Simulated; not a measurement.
# GeHBr (triplet): PBE, r2SCAN, PBE0, B3LYP, wB97M-V, B2PLYP over vertical spin and charge gaps, cc-pVTZ, part 2 of 3

Gaussian basis; cc-pVTZ, all electrons in the functionals, frozen cores in the correlation of double hybrids and RPA. Earlier steps stand in the parts before.

## Step 16: PBE0, charge 1, quartet

Input file in.yaml:

```yaml
crystal:
  periodic: [false, false, false]
  atoms:
    - {symbol: Ge, position_ang: [0.000000, -0.482260, 0.527082]}
    - {symbol: Br, position_ang: [0.000000, -0.416051, -1.771802]}
    - {symbol: H, position_ang: [0.000000, 0.898312, 1.244719]}
basis:
  gaussian: {orbitals: cc-pVTZ}
total_charge: 1
magnetization: {spin_polarized: true, initial_magnetization: 3}
hamiltonian: {xc: {name: PBE0}}
output: {orbitals: {seedname: orbitals}}
```

Launch:

```sh
dft run in.yaml --threads 1 --pin off --events-out ev --progress --plain --max-ram 4096MiB --backend cpu
```

Output (excerpt; [...] marks lines left out):

```text
Functional definition: PBE0
  name "PBE0"
  cite "Adamo & Barone, J. Chem. Phys. 110, 6158 (1999) doi:10.1063/1.478522"
  cite "Perdew, Burke & Ernzerhof, Phys. Rev. Lett. 77, 3865 (1996) doi:10.1103/PhysRevLett.77.3865"
  parent pbe
[...]
643 factors; integrals over basis functions are off by at most 6.4e-4 eV
[...]
mean field -126555.53768703 eV, -4650.8302275740 hartree, gradient 1.5e-6 eV, S^2 3.756655; 3 other end points of the search recorded, 0 dependent functions left out
reference -126555.53771372 eV, -4650.8302285547 hartree; 35, 32 occupied and 65, 68 virtual orbitals, 643 factors
Total energy: -126555.53771372 eV, -4650.8302285547 hartree
```

Run time: 15 s. Hardware: 1 thread of AMD EPYC 7R13, shared host; peak memory 0.31 GiB.

From the report: ⟨S²⟩ of the determinant 3.757 (pure quartet: 3.75).

From charge 0, triplet: +11.159 eV.

## Step 17: B3LYP, charge 0, triplet

in.yaml: that of step 16 with these lines changed.

```diff
@@ -8,5 +8,3 @@
   gaussian: {orbitals: cc-pVTZ}
-total_charge: 1
-magnetization: {spin_polarized: true, initial_magnetization: 3}
-hamiltonian: {xc: {name: PBE0}}
-output: {orbitals: {seedname: orbitals}}
+magnetization: {spin_polarized: true, initial_magnetization: 2}
+hamiltonian: {xc: {name: B3LYP}}
```

Launched as before.

Output (excerpt; [...] marks lines left out):

```text
Functional definition: B3LYP
  name "B3LYP"
  cite "Stephens, Devlin, Chabalowski & Frisch, J. Phys. Chem. 98, 11623 (1994) doi:10.1021/j100096a001"
  cite "Becke, Phys. Rev. A 38, 3098 (1988) doi:10.1103/PhysRevA.38.3098"
  cite "Lee, Yang & Parr, Phys. Rev. B 37, 785 (1988) doi:10.1103/PhysRevB.37.785"
  cite "Vosko, Wilk & Nusair, Can. J. Phys. 58, 1200 (1980) doi:10.1139/p80-159"
[...]
643 factors; integrals over basis functions are off by at most 6.4e-4 eV
[...]
mean field -126583.94234833 eV, -4651.8740796234 hartree, gradient 3.5e-5 eV, S^2 2.003798; 0 other end points of the search recorded, 0 dependent functions left out
reference -126583.94255229 eV, -4651.8740871185 hartree; 35, 33 occupied and 65, 67 virtual orbitals, 643 factors
Total energy: -126583.94255229 eV, -4651.8740871185 hartree
```

Run time: 4.4 s. Hardware: 1 thread of AMD EPYC 7R13, shared host; peak memory 0.26 GiB.

From the report: ⟨S²⟩ of the determinant 2.004 (pure triplet: 2.00).

## Step 18: B3LYP, charge 0, singlet

in.yaml: that of step 17 with these lines changed.

```diff
@@ -8,3 +8,3 @@
   gaussian: {orbitals: cc-pVTZ}
-magnetization: {spin_polarized: true, initial_magnetization: 2}
+magnetization: {spin_polarized: true, initial_magnetization: 0}
 hamiltonian: {xc: {name: B3LYP}}
```

Launched as before.

Output (excerpt; [...] marks lines left out):

```text
Functional definition: B3LYP
  name "B3LYP"
  cite "Stephens, Devlin, Chabalowski & Frisch, J. Phys. Chem. 98, 11623 (1994) doi:10.1021/j100096a001"
  cite "Becke, Phys. Rev. A 38, 3098 (1988) doi:10.1103/PhysRevA.38.3098"
  cite "Lee, Yang & Parr, Phys. Rev. B 37, 785 (1988) doi:10.1103/PhysRevB.37.785"
  cite "Vosko, Wilk & Nusair, Can. J. Phys. 58, 1200 (1980) doi:10.1139/p80-159"
[...]
643 factors; integrals over basis functions are off by at most 6.4e-4 eV
[...]
mean field -126585.32648719 eV, -4651.9249457881 hartree, gradient 9.9e-6 eV, S^2 0.000000; 1 other end points of the search recorded, 0 dependent functions left out
reference -126585.32668792 eV, -4651.9249531650 hartree; 34, 34 occupied and 66, 66 virtual orbitals, 643 factors
Total energy: -126585.32668792 eV, -4651.9249531650 hartree
```

It took 4.7 s on 1 thread of AMD EPYC 7R13, shared host; peak memory 0.26 GiB.

From the report: ⟨S²⟩ of the determinant 0.000 (pure singlet: 0.00).

From charge 0, triplet: -1.384 eV.

## Step 19: B3LYP, charge 0, quintet

in.yaml: that of step 18 with these lines changed.

```diff
@@ -8,3 +8,3 @@
   gaussian: {orbitals: cc-pVTZ}
-magnetization: {spin_polarized: true, initial_magnetization: 0}
+magnetization: {spin_polarized: true, initial_magnetization: 4}
 hamiltonian: {xc: {name: B3LYP}}
```

The command is unchanged.

Output (excerpt; [...] marks lines left out):

```text
Functional definition: B3LYP
  name "B3LYP"
  cite "Stephens, Devlin, Chabalowski & Frisch, J. Phys. Chem. 98, 11623 (1994) doi:10.1021/j100096a001"
  cite "Becke, Phys. Rev. A 38, 3098 (1988) doi:10.1103/PhysRevA.38.3098"
  cite "Lee, Yang & Parr, Phys. Rev. B 37, 785 (1988) doi:10.1103/PhysRevB.37.785"
  cite "Vosko, Wilk & Nusair, Can. J. Phys. 58, 1200 (1980) doi:10.1139/p80-159"
[...]
643 factors; integrals over basis functions are off by at most 6.4e-4 eV
[...]
mean field -126577.67197782 eV, -4651.6436477573 hartree, gradient 4.5e-6 eV, S^2 6.004450; 3 other end points of the search recorded, 0 dependent functions left out
reference -126577.67217014 eV, -4651.6436548249 hartree; 36, 32 occupied and 64, 68 virtual orbitals, 643 factors
Total energy: -126577.67217014 eV, -4651.6436548249 hartree
```

Wall time 10 s (1 thread of AMD EPYC 7R13, shared host); peak memory 0.3 GiB.

From the report: ⟨S²⟩ of the determinant 6.004 (pure quintet: 6.00).

From charge 0, triplet: +6.270 eV.

## Step 20: B3LYP, charge 1, doublet

in.yaml: that of step 19 with these lines changed.

```diff
@@ -8,3 +8,4 @@
   gaussian: {orbitals: cc-pVTZ}
-magnetization: {spin_polarized: true, initial_magnetization: 4}
+total_charge: 1
+magnetization: {spin_polarized: true, initial_magnetization: 1}
 hamiltonian: {xc: {name: B3LYP}}
```

The command is unchanged.

Output (excerpt; [...] marks lines left out):

```text
Functional definition: B3LYP
  name "B3LYP"
  cite "Stephens, Devlin, Chabalowski & Frisch, J. Phys. Chem. 98, 11623 (1994) doi:10.1021/j100096a001"
  cite "Becke, Phys. Rev. A 38, 3098 (1988) doi:10.1103/PhysRevA.38.3098"
  cite "Lee, Yang & Parr, Phys. Rev. B 37, 785 (1988) doi:10.1103/PhysRevB.37.785"
  cite "Vosko, Wilk & Nusair, Can. J. Phys. 58, 1200 (1980) doi:10.1139/p80-159"
[...]
643 factors; integrals over basis functions are off by at most 6.4e-4 eV
[...]
mean field -126576.43601217 eV, -4651.5982268576 hartree, gradient 8.3e-5 eV, S^2 0.756107; 0 other end points of the search recorded, 0 dependent functions left out
reference -126576.43621426 eV, -4651.5982342843 hartree; 34, 33 occupied and 66, 67 virtual orbitals, 643 factors
Total energy: -126576.43621426 eV, -4651.5982342843 hartree
```

It took 4.1 s on 1 thread of AMD EPYC 7R13, shared host; peak memory 0.26 GiB.

From the report: ⟨S²⟩ of the determinant 0.756 (pure doublet: 0.75).

From charge 0, triplet: +7.506 eV.

## Step 21: B3LYP, charge 1, quartet

in.yaml: that of step 20 with these lines changed.

```diff
@@ -9,3 +9,3 @@
 total_charge: 1
-magnetization: {spin_polarized: true, initial_magnetization: 1}
+magnetization: {spin_polarized: true, initial_magnetization: 3}
 hamiltonian: {xc: {name: B3LYP}}
```

Launched as before.

Output (excerpt; [...] marks lines left out):

```text
Functional definition: B3LYP
  name "B3LYP"
  cite "Stephens, Devlin, Chabalowski & Frisch, J. Phys. Chem. 98, 11623 (1994) doi:10.1021/j100096a001"
  cite "Becke, Phys. Rev. A 38, 3098 (1988) doi:10.1103/PhysRevA.38.3098"
  cite "Lee, Yang & Parr, Phys. Rev. B 37, 785 (1988) doi:10.1103/PhysRevB.37.785"
  cite "Vosko, Wilk & Nusair, Can. J. Phys. 58, 1200 (1980) doi:10.1139/p80-159"
[...]
643 factors; integrals over basis functions are off by at most 6.4e-4 eV
[...]
mean field -126572.70881440 eV, -4651.4612548656 hartree, gradient 1.6e-6 eV, S^2 3.755446; 3 other end points of the search recorded, 0 dependent functions left out
reference -126572.70901880 eV, -4651.4612623772 hartree; 35, 32 occupied and 65, 68 virtual orbitals, 643 factors
Total energy: -126572.70901880 eV, -4651.4612623772 hartree
```

Wall time 15 s (1 thread of AMD EPYC 7R13, shared host); peak memory 0.31 GiB.

From the report: ⟨S²⟩ of the determinant 3.755 (pure quartet: 3.75).

From charge 0, triplet: +11.234 eV.

## Step 22: wB97M-V, charge 0, triplet

in.yaml: that of step 21 with these lines changed.

```diff
@@ -8,4 +8,4 @@
   gaussian: {orbitals: cc-pVTZ}
-total_charge: 1
-magnetization: {spin_polarized: true, initial_magnetization: 3}
-hamiltonian: {xc: {name: B3LYP}}
+magnetization: {spin_polarized: true, initial_magnetization: 2}
+hamiltonian: {xc: {name: wB97M-V}}
+output: {orbitals: {seedname: orbitals}}
```

Launched as before.

Output (excerpt; [...] marks lines left out):

```text
Functional definition: wB97M-V
  name "wB97M-V"
  cite "Mardirossian & Head-Gordon, J. Chem. Phys. 144, 214110 (2016) doi:10.1063/1.4952647"
  cite "Becke, J. Chem. Phys. 107, 8554 (1997) doi:10.1063/1.475007"
  cite "Vydrov & Van Voorhis, J. Chem. Phys. 133, 244103 (2010) doi:10.1063/1.3521275"
  # Of w^i u^j: cxij and so on, Table III.
[...]
  gx(w, u) = 1 - cx + cx01*u + cx10*w
[...]
643 factors; integrals over basis functions are off by at most 6.4e-4 eV
138 factors; integrals over basis functions are off by at most 3.6e-5 eV
[...]
mean field -126574.72281348 eV, -4651.5352679669 hartree, gradient 5.2e-5 eV, S^2 2.004276; 0 other end points of the search recorded, 0 dependent functions left out
reference -126574.72284748 eV, -4651.5352692163 hartree; 35, 33 occupied and 65, 67 virtual orbitals, 643 factors
Total energy: -126574.72284748 eV, -4651.5352692163 hartree
```

It took 16 s on 1 thread of AMD EPYC 7R13, shared host; peak memory 0.39 GiB.

From the report: ⟨S²⟩ of the determinant 2.004 (pure triplet: 2.00).

## Step 23: wB97M-V, charge 0, singlet

in.yaml: that of step 22 with these lines changed.

```diff
@@ -8,4 +8,4 @@
   gaussian: {orbitals: cc-pVTZ}
-magnetization: {spin_polarized: true, initial_magnetization: 2}
+magnetization: {spin_polarized: true, initial_magnetization: 0}
 hamiltonian: {xc: {name: wB97M-V}}
-output: {orbitals: {seedname: orbitals}}
+output: {forces: true, orbitals: {seedname: orbitals}}
```

Launched as before.

Output:

```text
Functional definition: wB97M-V
  name "wB97M-V"
  cite "Mardirossian & Head-Gordon, J. Chem. Phys. 144, 214110 (2016) doi:10.1063/1.4952647"
  cite "Becke, J. Chem. Phys. 107, 8554 (1997) doi:10.1063/1.475007"
  cite "Vydrov & Van Voorhis, J. Chem. Phys. 133, 244103 (2010) doi:10.1063/1.3521275"
  # Of w^i u^j: cxij and so on, Table III.
  parameter omega = 0.3/bohr
  parameter cx = 0.15
  parameter cx01 = 1.007
  parameter cx10 = 0.259
  parameter css00 = 0.443
  parameter css04 = -1.437
  parameter css10 = -4.535
  parameter css20 = -3.390
  parameter css43 = 4.278
  parameter cos00 = 1.000
  parameter cos10 = 1.358
  parameter cos20 = 2.924
  parameter cos21 = -8.812
  parameter cos60 = -1.390
  parameter cos61 = 9.142
  parameter b = 6.0
  parameter c = 0.01
  gx(w, u) = 1 - cx + cx01*u + cx10*w
  gss(w, u) = css00 + css04*u^4 + css10*w + css20*w^2 + css43*w^4*u^3
  gos(w, u) = cos00 + cos10*w + (cos20 + cos21*u)*w^2 + (cos60 + cos61*u)*w^6
  exchange = spin_sum(e_x_unif_sr(omega)*gx(b97_w, b97_u_x)) + cx*exact_x_sr(omega) + exact_x_lr(omega)
  correlation = spin_sum(e_c_pw_mod_same_spin*gss(b97_w, b97_u_same))
      + integral(e_c_pw_mod_opposite_spin*gos(b97_w_opposite, b97_u_opposite)) + vv10(b, c)
643 factors; integrals over basis functions are off by at most 6.4e-4 eV
138 factors; integrals over basis functions are off by at most 3.6e-5 eV
mean field evaluation 1: about -126575.5611 eV, gradient 9.7e0 eV
mean field evaluation 2: about -126575.8487 eV, gradient 7.9e0 eV
mean field evaluation 4: about -126576.0692 eV, gradient 2.7e-1 eV
mean field evaluation 8: about -126576.0812 eV, gradient 3.9e-2 eV
mean field evaluation 16: about -126576.0813 eV, gradient 8.7e-5 eV
mean field -126576.08128304 eV, -4651.5851908022 hartree, gradient 6.7e-6 eV, S^2 0.000000; 1 other end points of the search recorded, 0 dependent functions left out
the calculation of the forces begins
reference -126576.08131822 eV, -4651.5851920953 hartree; 34, 34 occupied and 66, 66 virtual orbitals, 643 factors
Total energy: -126576.08131822 eV, -4651.5851920953 hartree
Atom 0 at     0.000000    -0.482260     0.527082 Å, force     0.000000    -1.766309     1.048177 eV/Å
Atom 1 at     0.000000    -0.416051    -1.771802 Å, force     0.000000     0.708299    -0.439797 eV/Å
Atom 2 at     0.000000     0.898312     1.244719 Å, force     0.000000     1.058010    -0.608380 eV/Å
Dipole moment:     0.000000     0.069122     0.270641 e Å
```

It took 24 s on 1 thread of AMD EPYC 7R13, shared host; peak memory 0.42 GiB.

From the report: ⟨S²⟩ of the determinant 0.000 (pure singlet: 0.00).

From charge 0, triplet: -1.358 eV.

## Step 24: wB97M-V, charge 0, quintet

in.yaml: that of step 23 with these lines changed.

```diff
@@ -8,3 +8,3 @@
   gaussian: {orbitals: cc-pVTZ}
-magnetization: {spin_polarized: true, initial_magnetization: 0}
+magnetization: {spin_polarized: true, initial_magnetization: 4}
 hamiltonian: {xc: {name: wB97M-V}}
```

The command is unchanged.

Output:

```text
Functional definition: wB97M-V
  name "wB97M-V"
  cite "Mardirossian & Head-Gordon, J. Chem. Phys. 144, 214110 (2016) doi:10.1063/1.4952647"
  cite "Becke, J. Chem. Phys. 107, 8554 (1997) doi:10.1063/1.475007"
  cite "Vydrov & Van Voorhis, J. Chem. Phys. 133, 244103 (2010) doi:10.1063/1.3521275"
  # Of w^i u^j: cxij and so on, Table III.
  parameter omega = 0.3/bohr
  parameter cx = 0.15
  parameter cx01 = 1.007
  parameter cx10 = 0.259
  parameter css00 = 0.443
  parameter css04 = -1.437
  parameter css10 = -4.535
  parameter css20 = -3.390
  parameter css43 = 4.278
  parameter cos00 = 1.000
  parameter cos10 = 1.358
  parameter cos20 = 2.924
  parameter cos21 = -8.812
  parameter cos60 = -1.390
  parameter cos61 = 9.142
  parameter b = 6.0
  parameter c = 0.01
  gx(w, u) = 1 - cx + cx01*u + cx10*w
  gss(w, u) = css00 + css04*u^4 + css10*w + css20*w^2 + css43*w^4*u^3
  gos(w, u) = cos00 + cos10*w + (cos20 + cos21*u)*w^2 + (cos60 + cos61*u)*w^6
  exchange = spin_sum(e_x_unif_sr(omega)*gx(b97_w, b97_u_x)) + cx*exact_x_sr(omega) + exact_x_lr(omega)
  correlation = spin_sum(e_c_pw_mod_same_spin*gss(b97_w, b97_u_same))
      + integral(e_c_pw_mod_opposite_spin*gos(b97_w_opposite, b97_u_opposite)) + vv10(b, c)
643 factors; integrals over basis functions are off by at most 6.4e-4 eV
138 factors; integrals over basis functions are off by at most 3.6e-5 eV
mean field evaluation 1: about -126567.2741 eV, gradient 1.2e1 eV
mean field evaluation 2: about -126568.1237 eV, gradient 8.0e0 eV
mean field evaluation 4: about -126568.4239 eV, gradient 5.4e-1 eV
mean field evaluation 8: about -126568.4503 eV, gradient 8.7e-2 eV
mean field evaluation 16: about -126568.4506 eV, gradient 1.3e-3 eV
mean field evaluation 32: about -126568.4428 eV, gradient 6.9e-2 eV
mean field -126568.45059362 eV, -4651.3047681385 hartree, gradient 9.7e-6 eV, S^2 6.004805; 3 other end points of the search recorded, 0 dependent functions left out
the calculation of the forces begins
reference -126568.45062612 eV, -4651.3047693329 hartree; 36, 32 occupied and 64, 68 virtual orbitals, 643 factors
Total energy: -126568.45062612 eV, -4651.3047693329 hartree
Atom 0 at     0.000000    -0.482260     0.527082 Å, force     0.000000     0.574229     5.686232 eV/Å
Atom 1 at     0.000000    -0.416051    -1.771802 Å, force     0.000000    -0.349475    -6.461203 eV/Å
Atom 2 at     0.000000     0.898312     1.244719 Å, force     0.000000    -0.224754     0.774971 eV/Å
Dipole moment:     0.000000    -0.049563    -0.576500 e Å
```

It took 43 s on 1 thread of AMD EPYC 7R13, shared host; peak memory 0.45 GiB.

From the report: ⟨S²⟩ of the determinant 6.005 (pure quintet: 6.00).

From charge 0, triplet: +6.272 eV.

## Step 25: wB97M-V, charge 1, doublet

in.yaml: that of step 24 with these lines changed.

```diff
@@ -8,3 +8,4 @@
   gaussian: {orbitals: cc-pVTZ}
-magnetization: {spin_polarized: true, initial_magnetization: 4}
+total_charge: 1
+magnetization: {spin_polarized: true, initial_magnetization: 1}
 hamiltonian: {xc: {name: wB97M-V}}
```

Same command.

Output:

```text
Functional definition: wB97M-V
  name "wB97M-V"
  cite "Mardirossian & Head-Gordon, J. Chem. Phys. 144, 214110 (2016) doi:10.1063/1.4952647"
  cite "Becke, J. Chem. Phys. 107, 8554 (1997) doi:10.1063/1.475007"
  cite "Vydrov & Van Voorhis, J. Chem. Phys. 133, 244103 (2010) doi:10.1063/1.3521275"
  # Of w^i u^j: cxij and so on, Table III.
  parameter omega = 0.3/bohr
  parameter cx = 0.15
  parameter cx01 = 1.007
  parameter cx10 = 0.259
  parameter css00 = 0.443
  parameter css04 = -1.437
  parameter css10 = -4.535
  parameter css20 = -3.390
  parameter css43 = 4.278
  parameter cos00 = 1.000
  parameter cos10 = 1.358
  parameter cos20 = 2.924
  parameter cos21 = -8.812
  parameter cos60 = -1.390
  parameter cos61 = 9.142
  parameter b = 6.0
  parameter c = 0.01
  gx(w, u) = 1 - cx + cx01*u + cx10*w
  gss(w, u) = css00 + css04*u^4 + css10*w + css20*w^2 + css43*w^4*u^3
  gos(w, u) = cos00 + cos10*w + (cos20 + cos21*u)*w^2 + (cos60 + cos61*u)*w^6
  exchange = spin_sum(e_x_unif_sr(omega)*gx(b97_w, b97_u_x)) + cx*exact_x_sr(omega) + exact_x_lr(omega)
  correlation = spin_sum(e_c_pw_mod_same_spin*gss(b97_w, b97_u_same))
      + integral(e_c_pw_mod_opposite_spin*gos(b97_w_opposite, b97_u_opposite)) + vv10(b, c)
643 factors; integrals over basis functions are off by at most 6.4e-4 eV
138 factors; integrals over basis functions are off by at most 3.6e-5 eV
mean field evaluation 1: about -126564.3947 eV, gradient 2.0e1 eV
mean field evaluation 2: about -126563.7836 eV, gradient 2.7e1 eV
mean field evaluation 4: about -126567.1635 eV, gradient 6.9e-1 eV
mean field evaluation 8: about -126567.1862 eV, gradient 5.3e-2 eV
mean field evaluation 16: about -126567.1863 eV, gradient 7.4e-4 eV
mean field -126567.18633528 eV, -4651.2583075013 hartree, gradient 4.7e-5 eV, S^2 0.757378; 0 other end points of the search recorded, 0 dependent functions left out
the calculation of the forces begins
reference -126567.18637264 eV, -4651.2583088741 hartree; 34, 33 occupied and 66, 67 virtual orbitals, 643 factors
Total energy: -126567.18637264 eV, -4651.2583088741 hartree
Atom 0 at     0.000000    -0.482260     0.527082 Å, force     0.000000    -0.129292    -1.571984 eV/Å
Atom 1 at     0.000000    -0.416051    -1.771802 Å, force     0.000000    -0.026261     1.520311 eV/Å
Atom 2 at     0.000000     0.898312     1.244719 Å, force     0.000000     0.155553     0.051673 eV/Å
Dipole moment:     0.000000     0.076151     0.863854 e Å
```

It took 17 s on 1 thread of AMD EPYC 7R13, shared host; peak memory 0.39 GiB.

From the report: ⟨S²⟩ of the determinant 0.757 (pure doublet: 0.75).

From charge 0, triplet: +7.536 eV.

## Step 26: wB97M-V, charge 1, quartet

in.yaml: that of step 25 with these lines changed.

```diff
@@ -9,4 +9,4 @@
 total_charge: 1
-magnetization: {spin_polarized: true, initial_magnetization: 1}
+magnetization: {spin_polarized: true, initial_magnetization: 3}
 hamiltonian: {xc: {name: wB97M-V}}
-output: {forces: true, orbitals: {seedname: orbitals}}
+output: {orbitals: {seedname: orbitals}}
```

Same command.

Output (excerpt; [...] marks lines left out):

```text
Functional definition: wB97M-V
  name "wB97M-V"
  cite "Mardirossian & Head-Gordon, J. Chem. Phys. 144, 214110 (2016) doi:10.1063/1.4952647"
  cite "Becke, J. Chem. Phys. 107, 8554 (1997) doi:10.1063/1.475007"
  cite "Vydrov & Van Voorhis, J. Chem. Phys. 133, 244103 (2010) doi:10.1063/1.3521275"
  # Of w^i u^j: cxij and so on, Table III.
[...]
  gx(w, u) = 1 - cx + cx01*u + cx10*w
[...]
643 factors; integrals over basis functions are off by at most 6.4e-4 eV
138 factors; integrals over basis functions are off by at most 3.6e-5 eV
[...]
mean field -126563.63026847 eV, -4651.1276244565 hartree, gradient 7.1e-7 eV, S^2 3.755262; 3 other end points of the search recorded, 0 dependent functions left out
reference -126563.63030467 eV, -4651.1276257867 hartree; 35, 32 occupied and 65, 68 virtual orbitals, 643 factors
Total energy: -126563.63030467 eV, -4651.1276257867 hartree
```

Run time: 50 s. Hardware: 1 thread of AMD EPYC 7R13, shared host; peak memory 0.44 GiB.

From the report: ⟨S²⟩ of the determinant 3.755 (pure quartet: 3.75).

From charge 0, triplet: +11.093 eV.

## Step 27: B2PLYP, charge 0, triplet

Input file in.yaml:

```yaml
crystal:
  periodic: [false, false, false]
  atoms:
    - {symbol: Ge, position_ang: [0.000000, -0.482260, 0.527082]}
    - {symbol: Br, position_ang: [0.000000, -0.416051, -1.771802]}
    - {symbol: H, position_ang: [0.000000, 0.898312, 1.244719]}
basis:
  gaussian: {orbitals: cc-pVTZ}
magnetization: {spin_polarized: true, initial_magnetization: 2}
hamiltonian: {xc: {name: B2PLYP}}
correlation: {electrons: outside_noble_gas}
```

The command is unchanged.

Output (excerpt; [...] marks lines left out):

```text
Functional definition: B2PLYP
  name "B2PLYP"
  cite "Grimme, J. Chem. Phys. 124, 034108 (2006) doi:10.1063/1.2148954"
  cite "Becke, Phys. Rev. A 38, 3098 (1988) doi:10.1103/PhysRevA.38.3098"
  cite "Lee, Yang & Parr, Phys. Rev. B 37, 785 (1988) doi:10.1103/PhysRevB.37.785"
[...]
643 factors; integrals over basis functions are off by at most 6.4e-4 eV
[...]
mean field -126557.10152395 eV, -4650.8876975207 hartree, gradient 5.8e-6 eV, S^2 2.007150; 0 other end points of the search recorded, 0 dependent functions left out
28 core orbitals not correlated: weight in the atoms' cores, before any rotation towards them, 0.999 or more for the frozen orbitals, at most 0.001 for the correlated occupied ones
reference -126557.10165343 eV, -4650.8877022791 hartree; 7, 5 occupied and 65, 67 virtual orbitals, 643 factors
second order -7.94311803 eV of doubles, -0.00000000 eV of singles
Total energy: -126559.24629530 eV, -4650.9665164141 hartree
```

Wall time 5.5 s (1 thread of AMD EPYC 7R13, shared host); peak memory 0.26 GiB.

From the report: ⟨S²⟩ of the determinant 2.007 (pure triplet: 2.00).

[end of part 2 of 3]
